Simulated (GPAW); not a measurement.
A run of GPAW 26.7.0 is set up as follows.

run.py

```python
from ase import Atoms
from ase.calculators.mixing import SumCalculator
from ase.filters import FrechetCellFilter
from ase.io import write
from ase.optimize import BFGS
from dftd3.ase import DFTD3
from gpaw import GPAW, PW, setup_paths

setup_paths.insert(0, '.')

atoms = Atoms(['In', 'In', 'Se', 'Se', 'Se', 'Se'],
              cell=[[3.894893, 0.0, 0.0],
                    [0.0, 3.894893, 0.0],
                    [0.0, 0.0, 9.626231]],
              scaled_positions=[[0.5, 0.0, 0.293532],
                                [0.0, 0.5, 0.706468],
                                [0.5, 0.5, 0.0],
                                [0.0, 0.0, 0.0],
                                [0.5, 0.0, 0.633788],
                                [0.0, 0.5, 0.366212]],
              pbc=True)

calc = GPAW(mode=PW(600),
            xc='PBEsol',
            kpts={'size': (5, 5, 2), 'gamma': True},
            occupations={'name': 'fermi-dirac', 'width': 0.05},
            nbands=42,
            convergence={'density': 1e-05, 'forces': 0.0001},
            maxiter=150,
            txt='gpaw.txt')
atoms.calc = SumCalculator([calc, DFTD3(method='pbesol', damping='d3bj')])
opt = BFGS(FrechetCellFilter(atoms), trajectory='relax.traj', logfile='-')
done = opt.run(fmax=0.02, steps=60)
calc.write('gs.gpw')
write('result.traj', atoms)
print('Converged:', done)
print('Cell:', atoms.cell.cellpar().round(4))
print('Volume:', round(atoms.get_volume(), 4))
print(atoms.get_scaled_positions().round(5))
```

Potentials or basis: PAW data sets generated in the run's folder for this functional, pw.

Run with:

```console
$ gpaw-setup -f PBEsol In Se
$ OMP_NUM_THREADS=1 python run.py
```

Problem. Predict the relaxed volume.

Solution. 21.62 Å³/atom.

Problem. Predict the dispersion energy per atom.

Solution. -0.377 eV.

Problem. Predict the space group after relaxing (to 0.05 Å).

Solution. P4/nmm (No. 129).

Forces on the atoms (eV/Å):
```
In   0.000  0.000  0.001
In   0.000  0.000 -0.001
Se   0.000  0.000  0.000
Se   0.000  0.000  0.000
Se   0.000  0.000  0.007
Se   0.000  0.000 -0.007
```

Caveat: the real-space grid changes only in steps as the cell moves; pairwise dispersion overbinds metals, which lowers pressure and volume.

The PBEsol+D3(BJ) cell relaxation behind this (6 atoms in its input) needed 5.4 min of wall time on one thread of AMD EPYC 9R45 (Zen 5). The host was shared with other jobs, which can slow a run.
